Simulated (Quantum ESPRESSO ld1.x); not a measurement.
# As⁴⁺ in [Ar] 3d10 4s1: an all-electron calculation

Wanted: eigenvalues, radial structure and energy terms of the arsenic ion As4+.

The numbers are computed with Quantum ESPRESSO ld1.x 7.5 (scalar-relativistic Kohn-Sham, exchange-only LDA, spin-polarised, spherical densities, point nucleus; open shells are filled with parallel spins first), except any that are marked as measured or tabulated.

**1. What is computed**

| Property | Result |
| --- | --- |
| element | arsenic (Z = 33) |
| charge | +4 |
| electrons | 29 |
| configuration | [Ar] 3d10 4s1 |

The outer shells:

As⁴⁺
```
[Ar] core
3d [↑↓][↑↓][↑↓][↑↓][↑↓]
4s [↑ ]
```

**2. The run**

ld1.in

```fortran
 &input
    atom='As',
    iswitch=1,
    rel=1,
    lsd=1,
    dft='SLA-NOC',
    config='[Ar] 3d10 4s1',
    prefix='ld1',
    max_out_wfc=37,
    file_charge='ld1.rho',
 /
```

**Question.** What will this run give?

The runs gave:

| quantity | value |
| --- | --- |
| total energy | -2251.0901 hartree |
| exchange-correlation share of it | 3.39 % |
| −T/E | 1.0198 |
| highest occupied level | 4s up, -57.096 eV |
| most extended occupied level | 4s up, <r> = 1.68 bohr |
| radius at density 0.001 e/bohr³ | 2.83 bohr |
| maxima of the radial density | 3 |
| ionisation energy, NIST | 62.8 (exp.) eV |

**Reading.** 4 principal shells are occupied and 3 maxima appear in the radial density; where shells overlap, one shows as a shoulder or not at all. Relativity lifts −T/E to 1.020. The top level binds by 57.096 eV, 91 % of the NIST ionisation energy of 62.8 eV. 

**Sources of the measured values.**

From NIST: ionisation energy of As⁴⁺ 62.77 ± 0.06 eV.

Time and hardware: the run behind this took 0.7 s (wall time) on one thread (processor not recorded).
